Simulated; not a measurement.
# In (P6_3/mmc): scan of one input key

A script is to give a scan of one input key; the system is In (P6_3/mmc).

All numbers are computed with an electronic-structure code through its Python package. Level of theory: DFT r2SCAN, plane waves, PAW.

### Step 1. The system

Symmetry: P6_3/mmc, No. 194, hexagonal system. The conventional cell has a = 3.364 Å, b = 3.364 Å, c = 10.800 Å, α = 90.00°, β = 90.00°, γ = 120.00°. Around In (site symmetry -3m) lie 12 In at 3.33 to 3.36 Å. In (site symmetry -6m2) has 12 In at 3.33 to 3.36 Å in its first shell of neighbours.

No structure file is read: the coordinates are typed or built in the script.

### Step 2. Script

Input file edit_in.py:

```python
'''Keys set on an Input object, for In.'''

import warnings

import dft as az
from tabulate import tabulate


def main() -> None:
    warnings.simplefilter('ignore', az.DeckWarning)

    lattice = az.Lattice.of(
        [3.363844, 0.0, 0.0],
        [-1.681922, 2.913174, 0.0],
        [0.0, 0.0, 10.799708],
    )
    sites = [
        ('In', [0.0, 0.0, 0.0]),
        ('In', [1 / 3, 2 / 3, 0.25]),
        ('In', [0.0, 0.0, 0.5]),
        ('In', [2 / 3, 1 / 3, 0.75]),
    ]
    cell = az.Crystal(lattice=lattice)
    for symbol, position in sites:
        cell = cell.atom(symbol, position)

    calc = (
        cell.calculation()
        .functional('r2scan')
        .kpoints(8, 8, 3, center='gamma')
        .occupations(az.OccupationsMethod.COLD, width=0.05)
        .band_table()
    )
    typed = calc.input()
    rows = []
    for value in [2, 5, 10]:
        edited = typed.set(az.key.scf.mixing.ndim, value)
        summary = az.Session.from_dict(edited).plan().execute().report
        rows.append((value, summary['free_energy_ev'], summary['n_iterations'], len(summary['eigenvalues_ev'][0]) if 'eigenvalues_ev' in summary else 0))
    print(tabulate(rows, headers=['history', 'F eV', 'iterations', 'bands listed'], floatfmt='.4f', tablefmt='github'))
    print(edited.to_yaml())


if __name__ == '__main__':
    main()
```

### Step 3. Running it

On the command line:

```console
$ python edit_in.py
```

The log of the run:

```text
|   history |        F eV |   iterations |   bands listed |
|-----------|-------------|--------------|----------------|
|         2 | -22447.2344 |            7 |             32 |
|         5 | -22447.2344 |            7 |             32 |
|        10 | -22447.2344 |            7 |             32 |
crystal:
  lattice:
    - [3.363844, 0.0, 0.0]
    - [-1.681922, 2.913174, 0.0]
    - [0.0, 0.0, 10.799708]
  atoms:
    - { symbol: In, position: [0.0, 0.0, 0.0] }
    - { symbol: In, position: [0.3333333333333333, 0.6666666666666666, 0.25] }
    - { symbol: In, position: [0.0, 0.0, 0.5] }
    - { symbol: In, position: [0.6666666666666666, 0.3333333333333333, 0.75] }
kpoints:
  mp_grid:
    grid: [8, 8, 3]
    shift: [0.0, 0.0, 0.0]
hamiltonian:
  xc: r2scan
scf:
  occupations:
    method: cold
    width: 0.05
  mixing:
    ndim: 10
output:
  eigenvalues: true
```

It took 22 s on 1 thread of Arm Neoverse V2, shared host; peak memory 0.58 GiB.

### Step 4. Run by run

One row for each of the 3 runs:

| run | scf.mixing.ndim | energy from run 3 (meV/atom) | SCF cycles | CPU time (s) |
| --- | --- | --- | --- | --- |
| 1 | 2 | 0.00 | 7 | 7.1 |
| 2 | 5 | 0.00 | 7 | 7.1 |
| 3 | 10 | 0.00 | 7 | 7.1 |

Energies are free energies F = E - TS of the smeared occupations. 

### Step 5. What came out

| quantity | value |
| --- | --- |
| runs compared | 3 |
| last run but one, from the last | -0.00 meV/atom |
| within 5 meV/atom of the last run from | 2 |

In words: This key steers the way to self-consistency, not the converged energy. This isn't the structure that In takes at ambient conditions. 
